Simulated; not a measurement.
# Ta: response to strain

Ta is deformed so: zz strain of -1 %. What stress and forces result, by LAPW, PAW and all-electron datasets made for the crystal?

Method: DFT PBEsol, scalar-relativistic.

## (1) The system as given

The structure is cubic, space group Im-3m (No. 229). The conventional cell has a = 3.303 Å, b = 3.303 Å, c = 3.303 Å, α = 90.00°, β = 90.00°, γ = 90.00°. Ta (site symmetry m-3m) is surrounded by 8 Ta at 2.86 Å.

Coordinates:

```xyz
1
Lattice="-1.6513 1.6513 1.6513 1.6513 -1.6513 1.6513 1.6513 1.6513 -1.6513" Properties=species:S:1:pos:R:3 pbc="T T T"
Ta    0.0000    0.0000    0.0000
```

## (2) The deformed structure

Space group Im-3m before, I4/mmm after.

## (3) All-electron LAPW

Contents of input.yaml:

```yaml
crystal:
  lattice:
    - [-1.65128, 1.65128, 1.6347672]
    - [1.65128, -1.65128, 1.6347672]
    - [1.65128, 1.65128, -1.6347672]
  atoms:
    - { symbol: Ta, position: [0.0, 0.0, 0.0] }
kpoints:
  mp_grid: { grid: [17, 17, 17] }
  band_path:
    path:
      - [0.0, 0.0, 0.0]
      - [0.0, 0.0, 0.5]
      - [-0.5, 0.5, 0.5]
      - [0.0, 0.0, 0.0]
      - [0.495025, 0.495025, -0.495025]
      - [-0.495025, 0.504975, 0.495025]
      - [-0.5, 0.5, 0.5]
      - [0.0, 0.0, 0.5]
      - [0.25, 0.25, 0.25]
    npoints: 5
scf:
  occupations: { method: fermi_dirac, width: 0.08 }
hamiltonian:
  xc: pbesol
  pseudopotentials: { kind: all_electron, lapw: { basis_error: 0.0005 } }
output:
  forces: true
  stress: true
  eigenvalues: true
```

Run with:

```
$ dft run input.yaml --threads 1 --pin off --max-ram 3072MiB --backend cpu --events-out ev --progress --plain --runs-dir out
```

The log of the run (excerpt; [...] marks lines left out):

```text
LAPW: plane waves up to 8.656 Å⁻¹, error target 5.0e-4 eV per atom; small_component_spin mean_spin; Ta in spheres of 1.425 Å, 43 of its electrons in bands, Dirac shells []
[...]
Pseudopotentials: kind: all_electron
Pseudopotential: Ta, LAPW, valence charge 43, Koelling and Harmon's equation, gaussian nucleus
Functional definition: PBEsol
[...]
Crystal: 1 atoms, lattice volume = 17.830 Å³
Basis set: ecut = 285.47539185232955 eV, 201 PW (Γ), exchange–correlation at level 2
Bands: 26, of which v1, the nominal top of the filled ones, is band 22 counted from 1 (21 counted from 0)
Symmetry: 16 space group operations
Space group: I4/mmm (ITA 139), of the structure as read, at distance tolerance 2.6e-5 Å
k-points: 405 of 4913
[...]
SCF iter   1: F=—  HF=-424443.544325 eV  |F-HF|=—  |Δ(HF+E_count)|=         —  Δρ=2.60e-2  dr2=7.82e-2  ethr=1.81e-4  ⟨swp⟩=2.9  Hψ=65241  notcnv=0
[...]
the basis was enlarged: its passes take 889.4 KiB over the memory plan, 1 of 1 planned eigensolver slots
[...]
SCF iter   8: F=-424443.390939 eV  HF=-424443.390939 eV  |F-HF|=2.10e-9  |Δ(HF+E_count)|=   1.55e-8  Δρ=6.01e-6  dr2=2.33e-9  ethr=7.44e-10  ⟨swp⟩=2.0  Hψ=31511  notcnv=0
[...]
NSCF: frozen V_eff on 41 k-points
SCF converged after 8 iterations
Free energy (F): -424443.390939 eV
[...]
E sigma→0 (E₀):  -424443.377310 eV
Entropy (-TS):   -0.027258 eV (-27.258 meV/atom)
Fermi energy:    24.913816 eV
[...]
--- Forces (eV/Å), atoms counted from 1 ---
  atom   1  Ta     0.00000000     0.00000000     0.00000000
[...]
--- Stress (GPa, compression-positive) ---
       -2.248182       0.000000       0.000000
        0.000000      -2.248182      -0.000000
        0.000000      -0.000000      -1.152580
  P = ⅓ Tr σ = -1.8830 GPa (-18.830 kbar)
--- Band table (eV; the first three rows and the last of 405) ---
  k-point 0: bands = ["-369.0105", "-369.0105", "-369.0104", "-190.7969", "-190.7958", "-190.7785", "-190.7785", "-190.7778", "-42.1252", "-8.0516", "-8.0516", "-8.0497", "6.1105", "6.1105", "6.1105", "6.1631", "6.1631", "6.1656", "6.2175", "16.9662", "25.5445", "25.6736", "25.6736", [...]
[...]
```

Run time: 56 s. Hardware: 1 thread of Arm Neoverse V2, shared host; peak memory 0.69 GiB.

Result: pressure -1.88 GPa; no gap.

## (4) Frozen-core PAW

Contents of input.yaml:

```yaml
crystal:
  lattice:
    - [-1.65128, 1.65128, 1.6347672]
    - [1.65128, -1.65128, 1.6347672]
    - [1.65128, 1.65128, -1.6347672]
  atoms:
    - { symbol: Ta, position: [0.0, 0.0, 0.0] }
kpoints:
  mp_grid: { grid: [17, 17, 17] }
scf:
  occupations: { method: fermi_dirac, width: 0.08 }
hamiltonian:
  xc: pbesol
  pseudopotentials: { kind: paw }
output:
  forces: true
  stress: true
  eigenvalues: true
  efg: { contact_densities: true }
```

Run with:

```
$ dft run input.yaml --threads 1 --pin off --max-ram 3072MiB --backend cpu --events-out ev --progress --plain --runs-dir out
```

The log of the run (excerpt; [...] marks lines left out):

```text
Ta: output.efg is read without spin–orbit coupling, which moves field gradients at and beside such atoms by some per cent and up to a factor of two; PAW files take it under magnetization.noncollinear and magnetization.spin_orbit
[...]
Pseudopotentials: kind: paw
Pseudopotential: Ta, paw, valence charge 13, recommended cutoff 420 eV (normal)
[... 1 set-up line as earlier in the session ...]
[...]
Crystal: 1 atoms, lattice volume = 17.830 Å³
Basis set: ecut = 420 eV, 353 PW (Γ), exchange–correlation on 40×40×40 points (8 copies of the dense FFT grid, shifted against one another)
Bands: 11, of which v1, the nominal top of the filled ones, is band 7 counted from 1 (6 counted from 0)
[... 2 set-up lines as earlier in the session ...]
k-points: 405 of 4913
[...]
SCF converged after 6 iterations
Free energy (F): -9806.512247 eV
[...]
E sigma→0 (E₀):  -9806.498645 eV
Entropy (-TS):   -0.027204 eV (-27.204 meV/atom)
Fermi energy:    18.684879 eV
[...]
--- Forces (eV/Å), atoms counted from 1 ---
  atom   1  Ta     0.00000000     0.00000000    -0.00000000
[...]
--- Stress (GPa, compression-positive) ---
       -2.154561       0.000000       0.000000
        0.000000      -2.154561      -0.000000
        0.000000      -0.000000      -1.060012
  P = ⅓ Tr σ = -1.7897 GPa (-17.897 kbar)
--- PAW observables at the nuclei: V_zz in 10²¹ V/m², potentials from the cell's mean, atoms counted from 1 ---
  atom   1  Ta V_zz =    -0.758833   η = 0.0000   by run symmetry: allowed
            electrostatic potential = -14501.969296 V   contact ρ = 8144255.635363 e/Å³
--- Band table (eV; the first three rows and the last of 405) ---
  k-point 0: bands = ["-48.3316", "-14.2606", "-14.2606", "-14.2585", "10.7381", "19.3206", "19.4498", "19.4498", "22.6208", "22.8003", "33.3039"]
[...]
```

Run time: 4.7 s. Hardware: 1 thread of Arm Neoverse V2, shared host; peak memory 0.39 GiB.

Read from it: pressure -1.79 GPa; no gap; Vzz Ta -0.76 (η = 0.00) (10²¹ V/m²).

## (5) All-electron PAW on datasets made for the crystal

input.yaml, as its differences from that of step 4:

```diff
@@ -13,3 +13,3 @@
   xc: pbesol
-  pseudopotentials: { kind: paw }
+  pseudopotentials: { kind: all_electron, datasets: crystal }
 output:
```

Run with:

```
$ dft run input.yaml --threads 1 --pin off --max-ram 3072MiB --backend cpu --events-out ev --progress --plain --runs-dir out
```

The log of the run (excerpt; [...] marks lines left out):

```text
[...]
Ta: output.efg is read without spin–orbit coupling, which moves field gradients at and beside such atoms by some per cent and up to a factor of two; PAW files take it under magnetization.noncollinear and magnetization.spin_orbit
[...]
[... 1 set-up line as earlier in the session ...]
Pseudopotential: Ta, paw, valence charge 27, recommended cutoff 240 eV (normal), Koelling and Harmon's equation, gaussian nucleus
[... 1 set-up line as earlier in the session ...]
[...]
Crystal: 1 atoms, lattice volume = 17.830 Å³
Basis set: ecut = 240 eV, 141 PW (Γ), exchange–correlation on 30×30×30 points (8 copies of the dense FFT grid, shifted against one another)
Bands: 11, of which v1, the nominal top of the filled ones, is band 7 counted from 1 (6 counted from 0)
[... 2 set-up lines as earlier in the session ...]
k-points: 405 of 4913
[...]
Fermi energy:    24.913835 eV
[...]
  The terms above E_closure are by the made datasets' own strengths, without shells solved beside the bands.
--- Forces (eV/Å), atoms counted from 1 ---
  atom   1  Ta     0.00000000    -0.00000000    -0.00000000
[...]
--- Stress (GPa, compression-positive) ---
       -2.247302       0.000000       0.000000
        0.000000      -2.247302      -0.000000
        0.000000       0.000000      -1.151747
  P = ⅓ Tr σ = -1.8821 GPa (-18.821 kbar)
  It holds what live shells' own plane waves past their cutoff add
--- PAW observables at the nuclei: V_zz in 10²¹ V/m², potentials from the cell's mean, atoms counted from 1 ---
  atom   1  Ta V_zz =    -0.727946   η = 0.0000   by run symmetry: allowed
            electrostatic potential = -14499.120263 V   contact ρ = 8140277.560154 e/Å³
--- Band table (eV; the first three rows and the last of 405) ---
  k-point 0: bands = ["-42.1252", "-8.0516", "-8.0516", "-8.0496", "16.9662", "25.5446", "25.6736", "25.6736", "28.8440"]
[...]
```

Run time: 30 s. Hardware: 1 thread of Arm Neoverse V2, shared host; peak memory 0.8 GiB.

Result: pressure -1.88 GPa; no gap; Vzz Ta -0.73 (η = 0.00) (10²¹ V/m²).

## (6) Side by side

Stress (GPa, compression positive):

| method | xx | yy | zz | yz | xz | xy |
| --- | --- | --- | --- | --- | --- | --- |
| LAPW | -2.25 | -2.25 | -1.15 | 0.00 | 0.00 | 0.00 |
| PAW | -2.15 | -2.15 | -1.06 | 0.00 | 0.00 | 0.00 |
| crystal datasets | -2.25 | -2.25 | -1.15 | 0.00 | 0.00 | 0.00 |

| method | pressure (GPa) | Vzz Ta (10²¹ V/m²) | SCF cycles, all passes |
| --- | --- | --- | --- |
| LAPW | -1.88 | – | 8 |
| PAW | -1.79 | -0.76 | 6 |
| crystal datasets | -1.88 | -0.73 | 7 |

## (7) Results

| quantity | value |
| --- | --- |
| pressure | LAPW -1.88, PAW -1.79, crystal datasets -1.88 GPa |
| largest shear or deviatoric stress (LAPW) | 0.73 GPa |

What this shows: The largest part of the stress beyond the pressure is 0.73 GPa in size, in the zz component. No run of the undeformed cell stands beside it, so the pressure holds what the given cell had before the change. PAW: stress within 0.09 GPa of LAPW. Crystal datasets: stress within 0.01 GPa of LAPW. Spin-orbit coupling is left out, though the cell holds Ta; in elements this heavy it can shift bands and gaps by tenths of an eV.
